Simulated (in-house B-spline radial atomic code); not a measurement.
# Tm¹⁰⁺: excited configurations

Aim: the energies of several excited configurations of Tm¹⁰⁺ above a reference configuration, each from its own self-consistent run.

Program: in-house B-spline radial atomic code version 1. Level of theory: Dirac-Hartree-Fock, average of configuration, Fermi nucleus, basis-set limit. These are calculated values, not measurements, unless marked.

## 1. Starting point

```
element       : thulium (Z = 69)
charge        : +10
electrons     : 59
configuration : [Kr] 4d10 4f11 5s2
Hamiltonian   : Dirac-Coulomb
nucleus       : Fermi, rms radius 5.226 fm
```

Outer shells as boxes (Hund's rule):

[Kr] 4d10 4f11 5s2
```
[Kr] core
4d [↑↓][↑↓][↑↓][↑↓][↑↓]
4f [↑↓][↑↓][↑↓][↑↓][↑ ][↑ ][↑ ]
5s [↑↓]
```

The boxes draw the filling by Hund's rule, which heavy ions in jj coupling don't follow; these runs average over all states of the configuration.

Input settings:

```ini
Z = 69
electrons = 59.0
configuration = [Kr] 4d10 4f11 5s2
hamiltonian = dirac
method = hf
spin_polarised = False
nucleus = fermi
rms_radius = 5.2256
mass_number = 169
atomic_mass = 168.934218956
speed_of_light = 137.035999084
```

From the earlier run of the reference: total energy -13544.845496 hartree. Levels, eight at most:

```tsv
orbital	occupation	energy (eV)	<r> (bohr)
4s1/2	2	-665.02	0.4971
4p1/2	2	-574.56	0.5066
4p3/2	4	-526.24	0.5358
4d3/2	4	-377.62	0.5592
4d5/2	6	-368.62	0.5698
5s1/2	2	-211.63	1.115
4f5/2	4.71429	-187.30	0.6510
4f7/2	6.28571	-185.88	0.6578
```

## 2. Run with [Kr] 4d9 4f11 5s2 7f1

The settings differ from step 1 so:

```diff
@@ -2,3 +2,3 @@
 electrons = 59.0
-configuration = [Kr] 4d10 4f11 5s2
+configuration = [Kr] 4d9 4f11 5s2 7f1
 hamiltonian = dirac
```

Main fields of the result record, rounded:

```text
status: converged
iterations: 10
energy [hartree]: {"total": -13532.9154944, "kinetic": 14982.4188195, "nuclear": -33117.7045066, "coulomb": 4873.21273302, "exact_exchange": -270.84254029}
breit [hartree]: {"gaunt": 15.01103, "retardation": -1.583306, "frequency_dependence": -0.2319493}
qed [hartree]: {"self_energy": 10.74101, "uehling": -1.86945, "wichmann_kroll": 0.06663468}
recoil [hartree]: 0.02777703
total_with_corrections [hartree]: -13510.7537474
orbitals [hartree, bohr; first row names the columns]:
  - ["name", "occ", "eps", "<r>"]
  - ["1s1/2", 2.0, -2203.5602, 0.020009]
  - ["2s1/2", 2.0, -382.81733, 0.08422]
  - ["2p1/2", 2.0, -364.40868, 0.070149]
  - ["2p3/2", 4.0, -328.29074, 0.077493]
  - ["3s1/2", 2.0, -93.885476, 0.21976]
  - ["3p1/2", 2.0, -85.796072, 0.20992]
  - ["3p3/2", 4.0, -78.029529, 0.22354]
  - ["3d3/2", 4.0, -64.452007, 0.19732]
  - ["3d5/2", 6.0, -62.773072, 0.20157]
  - ["4s1/2", 2.0, -25.347674, 0.49554]
  - ["4p1/2", 2.0, -21.999172, 0.50463]
  - ["4p3/2", 4.0, -20.209023, 0.53341]
  - ["4d3/2", 3.6, -14.790372, 0.55433]
  - ["4d5/2", 5.4, -14.456283, 0.56455]
  - ["4f5/2", 4.7143, -7.733364, 0.63098]
  - ["4f7/2", 6.2857, -7.6786832, 0.63704]
  - ["5s1/2", 2.0, -8.3805174, 1.0912]
  - ["7f5/2", 0.42857, -1.5604887, 4.7587]
  - ["7f7/2", 0.57143, -1.5578376, 4.7675]
sum_r [bohr^k]: {"-1": 479.9855, "1": 27.51398, "2": 40.26248}
energy_minus_base [hartree]: 11.9300013
energy_minus_base_with_corrections [hartree]: 11.9216693
```

It took 1.5 s on 1 thread, shared host.

energy_minus_base is the energy less that of the reference run.

## 3. Run with [Kr] 4d9 4f11 5s2 8g1

The settings differ from step 2 so:

```diff
@@ -2,3 +2,3 @@
 electrons = 59.0
-configuration = [Kr] 4d9 4f11 5s2 7f1
+configuration = [Kr] 4d9 4f11 5s2 8g1
 hamiltonian = dirac
```

From the record:

```text
status: converged
iterations: 10
energy [hartree]: {"total": -13532.320914, "kinetic": 14981.8378273, "nuclear": -33111.0418911, "coulomb": 4867.71163838, "exact_exchange": -270.828488593}
breit [hartree]: {"gaunt": 15.01109, "retardation": -1.583307, "frequency_dependence": -0.2319522}
qed [hartree]: {"self_energy": 10.74106, "uehling": -1.869457, "wichmann_kroll": 0.06663492}
recoil [hartree]: 0.02777568
total_with_corrections [hartree]: -13510.1590729
orbitals [hartree, bohr; first row names the columns]:
  - ["name", "occ", "eps", "<r>"]
  - ["1s1/2", 2.0, -2203.6571, 0.020009]
  - ["2s1/2", 2.0, -382.91527, 0.08422]
  - ["2p1/2", 2.0, -364.50641, 0.070149]
  - ["2p3/2", 4.0, -328.38858, 0.077493]
  - ["3s1/2", 2.0, -93.983768, 0.21976]
  - ["3p1/2", 2.0, -85.894321, 0.20992]
  - ["3p3/2", 4.0, -78.127639, 0.22354]
  - ["3d3/2", 4.0, -64.550155, 0.19732]
  - ["3d5/2", 6.0, -62.8712, 0.20157]
  - ["4s1/2", 2.0, -25.44105, 0.4955]
  - ["4p1/2", 2.0, -22.092325, 0.50457]
  - ["4p3/2", 4.0, -20.30165, 0.53334]
  - ["4d3/2", 3.6, -14.882629, 0.55421]
  - ["4d5/2", 5.4, -14.548381, 0.56442]
  - ["4f5/2", 4.7143, -7.8245207, 0.6306]
  - ["4f7/2", 6.2857, -7.7697494, 0.63666]
  - ["5s1/2", 2.0, -8.4647738, 1.0906]
  - ["8g7/2", 0.44444, -0.96419185, 7.6075]
  - ["8g9/2", 0.55556, -0.96429832, 7.6065]
sum_r [bohr^k]: {"-1": 479.8889, "1": 30.3502, "2": 80.28439}
energy_minus_base [hartree]: 12.5245817
energy_minus_base_with_corrections [hartree]: 12.5163438
```

Run time: 1.7 s. Hardware: 1 thread, shared host.

## 4. Run with [Kr] 4d10 4f10 5s2 5f1

The settings differ from step 3 so:

```diff
@@ -2,3 +2,3 @@
 electrons = 59.0
-configuration = [Kr] 4d9 4f11 5s2 8g1
+configuration = [Kr] 4d10 4f10 5s2 5f1
 hamiltonian = dirac
```

From the record:

```text
status: converged
iterations: 11
energy [hartree]: {"total": -13541.5604897, "kinetic": 14991.2270662, "nuclear": -33159.1682928, "coulomb": 4898.43935195, "exact_exchange": -272.058615178}
breit [hartree]: {"gaunt": 15.02514, "retardation": -1.585508, "frequency_dependence": -0.2319189}
qed [hartree]: {"self_energy": 10.74034, "uehling": -1.869312, "wichmann_kroll": 0.0666298}
recoil [hartree]: 0.02777808
total_with_corrections [hartree]: -13519.3873373
orbitals [hartree, bohr; first row names the columns]:
  - ["name", "occ", "eps", "<r>"]
  - ["1s1/2", 2.0, -2202.9516, 0.020009]
  - ["2s1/2", 2.0, -382.25166, 0.08423]
  - ["2p1/2", 2.0, -363.8311, 0.070158]
  - ["2p3/2", 4.0, -327.72052, 0.077504]
  - ["3s1/2", 2.0, -93.454529, 0.21984]
  - ["3p1/2", 2.0, -85.356808, 0.21001]
  - ["3p3/2", 4.0, -77.597776, 0.22364]
  - ["3d3/2", 4.0, -64.004077, 0.19719]
  - ["3d5/2", 6.0, -62.328067, 0.20143]
  - ["4s1/2", 2.0, -25.006207, 0.49593]
  - ["4p1/2", 2.0, -21.672668, 0.50507]
  - ["4p3/2", 4.0, -19.884941, 0.53387]
  - ["4d3/2", 4.0, -14.399734, 0.55556]
  - ["4d5/2", 6.0, -14.065706, 0.56589]
  - ["4f5/2", 4.2857, -7.4070177, 0.63326]
  - ["4f7/2", 5.7143, -7.3530641, 0.63942]
  - ["5s1/2", 2.0, -8.07796, 1.0963]
  - ["5f5/2", 0.42857, -3.427167, 1.885]
  - ["5f7/2", 0.57143, -3.4181398, 1.8915]
sum_r [bohr^k]: {"-1": 480.5864, "1": 24.61456, "2": 18.59744}
energy_minus_base [hartree]: 3.28500594
energy_minus_base_with_corrections [hartree]: 3.28807943
```

It took 1.5 s on 1 thread, shared host.

## 5. [Kr] 4d10 4f10 5s2 7d1

The settings differ from step 4 so:

```diff
@@ -2,3 +2,3 @@
 electrons = 59.0
-configuration = [Kr] 4d10 4f10 5s2 5f1
+configuration = [Kr] 4d10 4f10 5s2 7d1
 hamiltonian = dirac
```

From the record:

```text
status: converged
iterations: 10
energy [hartree]: {"total": -13540.1033549, "kinetic": 14989.8287607, "nuclear": -33140.1526757, "coulomb": 4882.22062845, "exact_exchange": -272.000068356}
breit [hartree]: {"gaunt": 15.02596, "retardation": -1.585621, "frequency_dependence": -0.2319245}
qed [hartree]: {"self_energy": 10.74051, "uehling": -1.869336, "wichmann_kroll": 0.06663064}
recoil [hartree]: 0.0277749
total_with_corrections [hartree]: -13517.9293611
orbitals [hartree, bohr; first row names the columns]:
  - ["name", "occ", "eps", "<r>"]
  - ["1s1/2", 2.0, -2203.2284, 0.020009]
  - ["2s1/2", 2.0, -382.53322, 0.08423]
  - ["2p1/2", 2.0, -364.11149, 0.070159]
  - ["2p3/2", 4.0, -328.00154, 0.077505]
  - ["3s1/2", 2.0, -93.743084, 0.21983]
  - ["3p1/2", 2.0, -85.644781, 0.21001]
  - ["3p3/2", 4.0, -77.885802, 0.22364]
  - ["3d3/2", 4.0, -64.291277, 0.19718]
  - ["3d5/2", 6.0, -62.615375, 0.20142]
  - ["4s1/2", 2.0, -25.285243, 0.49579]
  - ["4p1/2", 2.0, -21.950895, 0.50491]
  - ["4p3/2", 4.0, -20.161719, 0.53368]
  - ["4d3/2", 4.0, -14.67536, 0.55523]
  - ["4d5/2", 6.0, -14.340917, 0.56553]
  - ["4f5/2", 4.2857, -7.6778109, 0.63227]
  - ["4f7/2", 5.7143, -7.6235667, 0.63839]
  - ["5s1/2", 2.0, -8.3283454, 1.0926]
  - ["7d3/2", 0.4, -1.9703257, 3.965]
  - ["7d5/2", 0.6, -1.9585352, 3.9903]
sum_r [bohr^k]: {"-1": 480.3108, "1": 26.68354, "2": 32.26634}
energy_minus_base [hartree]: 4.74214082
energy_minus_base_with_corrections [hartree]: 4.74605565
```

Run time: 1.5 s. Hardware: 1 thread, shared host.

Radial density 4πr²n(r) and radial functions P(r) = rR(r):

```tsv
r (bohr)	4πr²n	4f7/2	7d5/2
0.00229	20.17	0.0000	0.0000
0.00362	37.05	0.0000	0.0001
0.00572	61.19	0.0000	0.0002
0.00905	86.01	0.0000	0.0009
0.0143	95.95	0.0002	0.0030
0.0227	86.51	0.0010	0.0098
0.0359	93.02	0.0052	0.0285
0.0567	122.8	0.0236	0.0700
0.0898	104.0	0.0921	0.1322
0.142	104.1	0.2896	0.1513
0.225	89.96	0.6897	0.0114
0.356	52.93	1.1465	-0.2104
0.563	54.58	1.2391	-0.1134
0.890	16.04	0.8258	0.2958
1.41	2.303	0.2885	0.1196
2.23	0.2461	0.0349	-0.4479
3.53	0.2117	0.0007	0.4536
5.58	0.1425	0.0000	0.3808
8.83	0.0001613	0.0000	0.0130
14.0	1.992e-10	0.0000	0.0000
```

On the record's full grid the radial density has clear maxima near r = 0.014, 0.057, 0.18, 0.45, 4.4 bohr.

X-ray form factor of the spherical density:

```tsv
sinθ/λ (1/Å)	f (electrons)
0	59.000
0.1	57.156
0.2	54.044
0.3	49.828
0.4	44.947
0.6	35.566
0.8	28.145
1	22.965
1.4	17.222
1.8	14.147
2.5	9.871
4	5.266
6	3.489
```

## 6. Run with [Kr] 4d10 4f10 5s2 9d1

The settings differ from step 5 so:

```diff
@@ -2,3 +2,3 @@
 electrons = 59.0
-configuration = [Kr] 4d10 4f10 5s2 7d1
+configuration = [Kr] 4d10 4f10 5s2 9d1
 hamiltonian = dirac
```

From the record:

```text
status: converged
iterations: 10
energy [hartree]: {"total": -13539.1961256, "kinetic": 14988.9231946, "nuclear": -33130.3258073, "coulomb": 4874.19219548, "exact_exchange": -271.985708279}
breit [hartree]: {"gaunt": 15.02567, "retardation": -1.585568, "frequency_dependence": -0.2319257}
qed [hartree]: {"self_energy": 10.74056, "uehling": -1.869344, "wichmann_kroll": 0.06663089}
recoil [hartree]: 0.02777286
total_with_corrections [hartree]: -13517.0223334
orbitals [hartree, bohr; first row names the columns]:
  - ["name", "occ", "eps", "<r>"]
  - ["1s1/2", 2.0, -2203.3711, 0.020009]
  - ["2s1/2", 2.0, -382.67542, 0.08423]
  - ["2p1/2", 2.0, -364.25387, 0.070159]
  - ["2p3/2", 4.0, -328.14379, 0.077505]
  - ["3s1/2", 2.0, -93.88268, 0.21983]
  - ["3p1/2", 2.0, -85.784517, 0.21001]
  - ["3p3/2", 4.0, -78.025347, 0.22364]
  - ["3d3/2", 4.0, -64.431181, 0.19718]
  - ["3d5/2", 6.0, -62.755213, 0.20142]
  - ["4s1/2", 2.0, -25.42232, 0.49577]
  - ["4p1/2", 2.0, -22.087824, 0.50488]
  - ["4p3/2", 4.0, -20.298462, 0.53365]
  - ["4d3/2", 4.0, -14.811716, 0.55517]
  - ["4d5/2", 6.0, -14.47719, 0.56547]
  - ["4f5/2", 4.2857, -7.8137276, 0.63186]
  - ["4f7/2", 5.7143, -7.7594306, 0.63796]
  - ["5s1/2", 2.0, -8.4573981, 1.0919]
  - ["9d3/2", 0.4, -1.0586417, 7.5573]
  - ["9d5/2", 0.6, -1.0540187, 7.5915]
sum_r [bohr^k]: {"-1": 480.1684, "1": 30.27467, "2": 78.68659}
energy_minus_base [hartree]: 5.64937012
energy_minus_base_with_corrections [hartree]: 5.6530833
```

It took 1.7 s on 1 thread, shared host.

## 7. Run with [Kr] 4d9 4f11 5s2 9p1

The settings differ from step 6 so:

```diff
@@ -2,3 +2,3 @@
 electrons = 59.0
-configuration = [Kr] 4d10 4f10 5s2 9d1
+configuration = [Kr] 4d9 4f11 5s2 9p1
 hamiltonian = dirac
```

From the record:

```text
status: converged
iterations: 10
energy [hartree]: {"total": -13532.5510313, "kinetic": 14982.0967754, "nuclear": -33112.1556075, "coulomb": 4868.34165973, "exact_exchange": -270.833858899}
breit [hartree]: {"gaunt": 15.01163, "retardation": -1.583394, "frequency_dependence": -0.2319673}
qed [hartree]: {"self_energy": 10.74109, "uehling": -1.869457, "wichmann_kroll": 0.06663494}
recoil [hartree]: 0.02777617
total_with_corrections [hartree]: -13510.3887204
orbitals [hartree, bohr; first row names the columns]:
  - ["name", "occ", "eps", "<r>"]
  - ["1s1/2", 2.0, -2203.6415, 0.020009]
  - ["2s1/2", 2.0, -382.9016, 0.084221]
  - ["2p1/2", 2.0, -364.49247, 0.07015]
  - ["2p3/2", 4.0, -328.37482, 0.077493]
  - ["3s1/2", 2.0, -93.972105, 0.21976]
  - ["3p1/2", 2.0, -85.882624, 0.20992]
  - ["3p3/2", 4.0, -78.116079, 0.22354]
  - ["3d3/2", 4.0, -64.538129, 0.19732]
  - ["3d5/2", 6.0, -62.859222, 0.20157]
  - ["4s1/2", 2.0, -25.431754, 0.49551]
  - ["4p1/2", 2.0, -22.08313, 0.50459]
  - ["4p3/2", 4.0, -20.292637, 0.53336]
  - ["4d3/2", 3.6, -14.8734, 0.55425]
  - ["4d5/2", 5.4, -14.53921, 0.56447]
  - ["4f5/2", 4.7143, -7.8153414, 0.6307]
  - ["4f7/2", 6.2857, -7.7605911, 0.63675]
  - ["5s1/2", 2.0, -8.4580027, 1.0905]
  - ["9p1/2", 0.33333, -1.2090737, 6.7647]
  - ["9p3/2", 0.66667, -1.1870347, 6.8918]
sum_r [bohr^k]: {"-1": 479.9051, "1": 29.59406, "2": 66.8635}
energy_minus_base [hartree]: 12.2944644
energy_minus_base_with_corrections [hartree]: 12.2866964
```

Wall time 1.5 s (1 thread, shared host).

## 8. All configurations in order

| net move | configuration | energy above the reference (eV) | with Breit, QED, recoil (eV) | largest <r> (bohr) |
| --- | --- | --- | --- | --- |
| 4f → 5f | [Kr] 4d10 4f10 5s2 5f1 | 89.390 | 89.473 | 1.89 |
| 4f → 7d | [Kr] 4d10 4f10 5s2 7d1 | 129.04 | 129.15 | 3.99 |
| 4f → 9d | [Kr] 4d10 4f10 5s2 9d1 | 153.73 | 153.83 | 7.59 |
| 4d → 7f | [Kr] 4d9 4f11 5s2 7f1 | 324.63 | 324.41 | 4.77 |
| 4d → 9p | [Kr] 4d9 4f11 5s2 9p1 | 334.55 | 334.34 | 6.89 |
| 4d → 8g | [Kr] 4d9 4f11 5s2 8g1 | 340.81 | 340.59 | 7.61 |

Quantum defects of the promoted electron, δ = n − ζ/√(−2ε) with ζ = 11 and ε its orbital energy in hartree:

| promotion | δ |
| --- | --- |
| 4f → 7d | 1.449 |
| 4f → 9d | 1.430 |
| 4d → 7f | 0.770 |
| 4d → 9p | 1.883 |
| 4d → 8g | 0.079 |

At the bottom stands 4f → 5f (89.390 eV), at the top 4d → 8g (340.81 eV). 3 of them lie more than 2 % above the ionisation threshold that Koopmans' theorem gives (185.88 eV), where such states can decay by emitting an electron. Of those tabulated, the defect is largest for 9p (1.88) and least for 8g (0.08): low angular momentum penetrates the core, high angular momentum stays outside it. Two partly filled shells share a symmetry and can mix in the average, which may lower the energy, for: 4f → 5f; 4d → 7f. These are averages over configurations, without correlation, not spectroscopic levels.
